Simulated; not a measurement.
# CH5B2F: one molecule under many settings, part 2 of 2

Gaussian basis; the settings change from run to run. The steps go on from the part before.

## Step 7: MP2/pcseg-2

This run has coordinates scaled by 1.12, density fitting with cc-pVTZ-jkfit.

in.yaml reads:

```yaml
crystal:
  periodic: [false, false, false]
  atoms:
    - {symbol: B, position_ang: [-0.734283, 1.263013, 0.071584]}
    - {symbol: C, position_ang: [0.124565, -0.116378, 0.681010]}
    - {symbol: B, position_ang: [0.605617, -1.133260, -0.653205]}
    - {symbol: F, position_ang: [-0.022310, -2.465938, -0.831359]}
    - {symbol: H, position_ang: [-0.105232, 2.152736, -0.710637]}
    - {symbol: H, position_ang: [-2.033175, 1.449203, 0.342936]}
    - {symbol: H, position_ang: [1.203227, 0.316916, 1.095955]}
    - {symbol: H, position_ang: [-0.467963, -0.744773, 1.544684]}
    - {symbol: H, position_ang: [1.528562, -0.773376, -1.560008]}
basis:
  gaussian: {orbitals: pcseg-2, fitting: {mean_field: cc-pVTZ-jkfit}}
hamiltonian: {xc: {name: HF}}
correlation: {method: mp2}
output: {forces: true}
```

Launch:

```sh
dft run in.yaml --threads 2 --pin off --events-out ev --progress --plain --max-ram 4352MiB
```

Standard output:

```text
Functional definition: HF
  name "HF"
  cite "Fock, Z. Phys. 61, 126 (1930) doi:10.1007/BF01340294"
  parent pbe
  exchange = exact_x
  correlation = 0
466 factors; integrals over basis functions are off by at most 8.2e-1 eV
mean field evaluation 1: about -5156.3042 eV, gradient 3.4e1 eV
mean field evaluation 2: about -5158.7181 eV, gradient 2.0e1 eV
mean field evaluation 4: about -5159.4515 eV, gradient 1.1e0 eV
mean field -5159.45650862 eV, -189.6065294867 hartree, gradient 2.6e-6 eV, S^2 0.000000; 0 other end points of the search recorded, 0 dependent functions left out
4 core orbitals not correlated: weight in the atoms' cores, before any rotation towards them, 1.000 or more for the frozen orbitals, at most 0.000 for the correlated occupied ones
reference -5159.45650862 eV, -189.6065294867 hartree; 11, 11 occupied and 175, 175 virtual orbitals, 466 factors
second order -16.75660990 eV of doubles, -0.00000000 eV of singles
the calculation of the forces begins
mean field evaluation 8: about -5159.4565 eV, gradient 2.6e-6 eV
Total energy: -5176.21311852 eV, -190.2223235424 hartree
Atom 0 at    -0.734283     1.263013     0.071584 Å, force     0.064443    -0.272467     0.015281 eV/Å
Atom 1 at     0.124565    -0.116378     0.681010 Å, force     0.572145    -0.105512    -0.311361 eV/Å
Atom 2 at     0.605617    -1.133260    -0.653205 Å, force    -0.832501    -1.234189     0.094639 eV/Å
Atom 3 at    -0.022310    -2.465938    -0.831359 Å, force     1.916872     4.142177     0.590841 eV/Å
Atom 4 at    -0.105232     2.152736    -0.710637 Å, force    -1.213665    -1.854846     1.602411 eV/Å
Atom 5 at    -2.033175     1.449203     0.342936 Å, force     2.664784    -0.420365    -0.508382 eV/Å
Atom 6 at     1.203227     0.316916     1.095955 Å, force    -2.822401    -1.154788    -1.005753 eV/Å
Atom 7 at    -0.467963    -0.744773     1.544684 Å, force     1.632014     1.743043    -2.364661 eV/Å
Atom 8 at     1.528562    -0.773376    -1.560008 Å, force    -1.981690    -0.843054     1.886986 eV/Å
Dipole moment:     0.147093     0.283930     0.148015 e Å
```

It took 1.9 s on 2 threads of Arm Neoverse V2, shared host.

Largest force 4.602 eV/Å, dipole 1.69 D.

## Step 8: revPBE0/def2-mTZVPP

Set apart from the defaults: D3(BJ) dispersion.

in.yaml reads:

```yaml
crystal:
  periodic: [false, false, false]
  atoms:
    - {symbol: B, position_ang: [-0.655610, 1.127690, 0.063914]}
    - {symbol: C, position_ang: [0.111219, -0.103909, 0.608045]}
    - {symbol: B, position_ang: [0.540729, -1.011839, -0.583218]}
    - {symbol: F, position_ang: [-0.019920, -2.201730, -0.742285]}
    - {symbol: H, position_ang: [-0.093957, 1.922086, -0.634498]}
    - {symbol: H, position_ang: [-1.815335, 1.293931, 0.306193]}
    - {symbol: H, position_ang: [1.074310, 0.282961, 0.978532]}
    - {symbol: H, position_ang: [-0.417824, -0.664976, 1.379182]}
    - {symbol: H, position_ang: [1.364788, -0.690515, -1.392864]}
basis:
  gaussian: {orbitals: def2-mTZVPP}
hamiltonian: {xc: {name: revPBE0}, dispersion: d3bj}
```

Launched as before.

Standard output:

```text
Functional definition: revPBE0
  name "revPBE0"
  cite "Zhang & Yang, Phys. Rev. Lett. 80, 890 (1998) doi:10.1103/PhysRevLett.80.890"
  cite "Adamo & Barone, J. Chem. Phys. 110, 6158 (1999) doi:10.1063/1.478522"
  cite "Perdew, Burke & Ernzerhof, Phys. Rev. Lett. 77, 3865 (1996) doi:10.1103/PhysRevLett.77.3865"
  parameter a = 0.25
  parameter kappa = 1.245
  parameter beta = 0.06672455060314922
  exchange = (1 - a)*pbe_x(kappa = kappa, mu = beta*pi^2/3) + a*exact_x
  correlation = pbe_c(beta = beta)
985 factors; their error is unknown
mean field evaluation 1: about -5183.4491 eV, gradient 4.9e1 eV
mean field evaluation 2: about -5182.3865 eV, gradient 5.3e1 eV
mean field evaluation 4: about -5188.4846 eV, gradient 3.0e0 eV
mean field evaluation 8: about -5188.5006 eV, gradient 2.4e-2 eV
mean field -5188.50059306 eV, -190.6738799030 hartree, gradient 6.4e-5 eV, S^2 0.000000; 0 other end points of the search recorded, 0 dependent functions left out
reference -5188.50063612 eV, -190.6738814855 hartree; 15, 15 occupied and 91, 91 virtual orbitals, 985 factors
Total energy: -5188.79527795 eV, -190.6847093730 hartree
```

It took 1.1 s on 2 threads of Arm Neoverse V2, shared host.

## Step 9: PBE0-DH/cc-pVTZ-DK

Set apart from the defaults: coordinates scaled by 0.96.

in.yaml reads:

```yaml
crystal:
  periodic: [false, false, false]
  atoms:
    - {symbol: B, position_ang: [-0.629386, 1.082583, 0.061358]}
    - {symbol: C, position_ang: [0.106770, -0.099752, 0.583723]}
    - {symbol: B, position_ang: [0.519100, -0.971366, -0.559890]}
    - {symbol: F, position_ang: [-0.019123, -2.113661, -0.712594]}
    - {symbol: H, position_ang: [-0.090199, 1.845203, -0.609118]}
    - {symbol: H, position_ang: [-1.742722, 1.242174, 0.293945]}
    - {symbol: H, position_ang: [1.031337, 0.271642, 0.939390]}
    - {symbol: H, position_ang: [-0.401111, -0.638376, 1.324014]}
    - {symbol: H, position_ang: [1.310196, -0.662894, -1.337150]}
basis:
  gaussian: {orbitals: cc-pVTZ-DK}
hamiltonian: {xc: {name: PBE0-DH}}
output: {forces: true}
```

Same command.

Standard output:

```text
Functional definition: PBE0-DH
  name "PBE0-DH"
  cite "Brémond & Adamo, J. Chem. Phys. 135, 024106 (2011) doi:10.1063/1.3604569"
  cite "Perdew, Burke & Ernzerhof, Phys. Rev. Lett. 77, 3865 (1996) doi:10.1103/PhysRevLett.77.3865"
  parameter a = 1/2
  parameter c = 1/8
  exchange = (1 - a)*pbe_x + a*exact_x
  correlation = (1 - c)*pbe_c + c*(mp2_os + mp2_ss)
1089 factors; integrals over basis functions are off by at most 8.4e-4 eV
mean field evaluation 1: about -5181.4072 eV, gradient 4.4e1 eV
mean field evaluation 2: about -5181.4046 eV, gradient 4.4e1 eV
mean field evaluation 4: about -5185.2180 eV, gradient 2.7e0 eV
mean field evaluation 8: about -5185.2300 eV, gradient 1.9e-1 eV
mean field evaluation 16: about -5185.2301 eV, gradient 3.3e-5 eV
mean field -5185.23006759 eV, -190.5536903087 hartree, gradient 2.3e-6 eV, S^2 0.000000; 0 other end points of the search recorded, 0 dependent functions left out
4 core orbitals not correlated: weight in the atoms' cores, before any rotation towards them, 1.000 or more for the frozen orbitals, at most 0.000 for the correlated occupied ones
reference -5185.23008713 eV, -190.5536910269 hartree; 11, 11 occupied and 175, 175 virtual orbitals, 1089 factors
second order -20.51208683 eV of doubles, -0.00000000 eV of singles
the calculation of the forces begins
Total energy: -5187.79409799 eV, -190.6479166878 hartree
Relativity: scalar
Atom 0 at    -0.629386     1.082583     0.061358 Å, force    -0.273719     0.492846    -0.154444 eV/Å
Atom 1 at     0.106770    -0.099752     0.583723 Å, force    -0.133319    -0.016375     0.570278 eV/Å
Atom 2 at     0.519100    -0.971366    -0.559890 Å, force     0.731499     0.831932    -0.275418 eV/Å
Atom 3 at    -0.019123    -2.113661    -0.712594 Å, force    -1.099541    -2.416555    -0.368397 eV/Å
Atom 4 at    -0.090199     1.845203    -0.609118 Å, force     0.529502     0.808856    -0.705372 eV/Å
Atom 5 at    -1.742722     1.242174     0.293945 Å, force    -1.165137     0.194927     0.212614 eV/Å
Atom 6 at     1.031337     0.271642     0.939390 Å, force     1.278194     0.515331     0.465046 eV/Å
Atom 7 at    -0.401111    -0.638376     1.324014 Å, force    -0.729220    -0.791906     1.070884 eV/Å
Atom 8 at     1.310196    -0.662894    -1.337150 Å, force     0.861741     0.380943    -0.815189 eV/Å
Dipole moment:     0.121342     0.087984     0.170221 e Å
```

It took 11 s on 2 threads of Arm Neoverse V2, shared host; peak memory 0.59 GiB.

Largest force 2.680 eV/Å, dipole 1.09 D.

## Step 10: SPW92/6-31G*

Set apart from the defaults: charge +1, multiplicity 2, restricted open-shell orbitals, high accuracy.

in.yaml reads:

```yaml
crystal:
  periodic: [false, false, false]
  atoms:
    - {symbol: B, position_ang: [-0.655610, 1.127690, 0.063914]}
    - {symbol: C, position_ang: [0.111219, -0.103909, 0.608045]}
    - {symbol: B, position_ang: [0.540729, -1.011839, -0.583218]}
    - {symbol: F, position_ang: [-0.019920, -2.201730, -0.742285]}
    - {symbol: H, position_ang: [-0.093957, 1.922086, -0.634498]}
    - {symbol: H, position_ang: [-1.815335, 1.293931, 0.306193]}
    - {symbol: H, position_ang: [1.074310, 0.282961, 0.978532]}
    - {symbol: H, position_ang: [-0.417824, -0.664976, 1.379182]}
    - {symbol: H, position_ang: [1.364788, -0.690515, -1.392864]}
basis:
  gaussian: {orbitals: "6-31G*"}
total_charge: 1
magnetization: {spin_polarized: false, initial_magnetization: 1}
hamiltonian: {xc: {name: SPW92}}
accuracy: high
output: {forces: true}
```

Same command.

Standard output:

```text
Functional definition: SPW92
  name "SPW92"
  cite "Dirac, Proc. Camb. Phil. Soc. 26, 376 (1930) doi:10.1017/S0305004100016108"
  cite "Slater, Phys. Rev. 81, 385 (1951) doi:10.1103/PhysRev.81.385"
  cite "Perdew & Wang, Phys. Rev. B 45, 13244 (1992) doi:10.1103/PhysRevB.45.13244"
  exchange = slater_x
  correlation = pw_c
1627 factors; integrals over basis functions are off by at most 3.3e-9 eV
mean field evaluation 1: about -5119.1018 eV, gradient 8.3e1 eV
mean field evaluation 2: about -5119.0888 eV, gradient 8.3e1 eV
mean field evaluation 4: about -5120.8141 eV, gradient 6.8e1 eV
mean field evaluation 8: about -5133.2585 eV, gradient 1.2e1 eV
mean field evaluation 16: about -5134.1056 eV, gradient 3.7e-1 eV
mean field evaluation 32: about -5133.9889 eV, gradient 4.5e0 eV
mean field evaluation 64: about -5083.2720 eV, gradient 7.8e1 eV
mean field -5134.10643657 eV, -188.6749315216 hartree, gradient 2.3e-8 eV, S^2 0.750000; 5 other end points of the search recorded, 0 dependent functions left out
the calculation of the forces begins
reference -5134.10643890 eV, -188.6749316072 hartree; 15, 14 occupied and 55, 56 virtual orbitals, 1627 factors
Total energy: -5134.10643890 eV, -188.6749316072 hartree
Atom 0 at    -0.655610     1.127690     0.063914 Å, force     2.007148    -1.181683     0.007730 eV/Å
Atom 1 at     0.111219    -0.103909     0.608045 Å, force    -0.596811     1.710276    -0.473854 eV/Å
Atom 2 at     0.540729    -1.011839    -0.583218 Å, force    -1.901297    -2.774074     0.014216 eV/Å
Atom 3 at    -0.019920    -2.201730    -0.742285 Å, force     0.818593     1.434688     0.009970 eV/Å
Atom 4 at    -0.093957     1.922086    -0.634498 Å, force    -0.309225     0.588982    -0.504928 eV/Å
Atom 5 at    -1.815335     1.293931     0.306193 Å, force    -0.905379     0.346576     0.410297 eV/Å
Atom 6 at     1.074310     0.282961     0.978532 Å, force     0.288311     0.569543     0.568946 eV/Å
Atom 7 at    -0.417824    -0.664976     1.379182 Å, force    -0.114266    -1.082812     0.281741 eV/Å
Atom 8 at     1.364788    -0.690515    -1.392864 Å, force     0.712928     0.388504    -0.314117 eV/Å
Dipole moment:     0.059582     0.650626     0.190022 e Å
```

It took 4.2 s on 2 threads of Arm Neoverse V2, shared host.

Largest force 3.363 eV/Å.

## Step 11: All runs side by side

```tsv
level	charge	multiplicity	geometry	functions	energy (eV)	time
B97/aug-cc-pVDZ	-1	2	relaxed, point charge	137	-5185.955	24 s
HSE06/6-31G	0	1	relaxed, point charge	46	-5181.310	0.65 s
B3LYP5/def2-SVPD	1	2	relaxed	123	-5171.437	3.9 s
B2GP-PLYP/def2-SVPD	0	1	relaxed	123	-5179.039	6.5 s
PBE-QIDH/cc-pVDZ	0	1	relaxed	81	-5181.156	3.1 s
MP2/pcseg-2	0	1	scaled	190	-5176.213	1.9 s
revPBE0/def2-mTZVPP	0	1	relaxed	106	-5188.795	1.1 s
PBE0-DH/cc-pVTZ-DK	0	1	scaled	190	-5187.794	11 s
SPW92/6-31G*	1	2	relaxed	70	-5134.106	4.2 s
```

## Step 12: Outcome

The summary covers parts 1 to 2.

```
                                         quantity                  value
                                             runs                      9
                                         quickest    HSE06/6-31G, 0.65 s
                                          slowest  B97/aug-cc-pVDZ, 24 s
spread of total energies, same state and geometry                 9.8 eV
                  dipole, same state and geometry         1.14 to 1.23 D
```

**Reading.** B97/aug-cc-pVDZ took 37 times as long as HSE06/6-31G. The jobs differ in tasks and options as well as level. The totals spread over 10 eV; they can't be compared across methods or bases. At the PBE0-D4/def2-TZVP geometry and in the same state, runs without warnings or point charges leave forces up to 0.51 eV/Å (PBE-QIDH/cc-pVDZ), against 4.6 eV/Å where the atoms were moved.
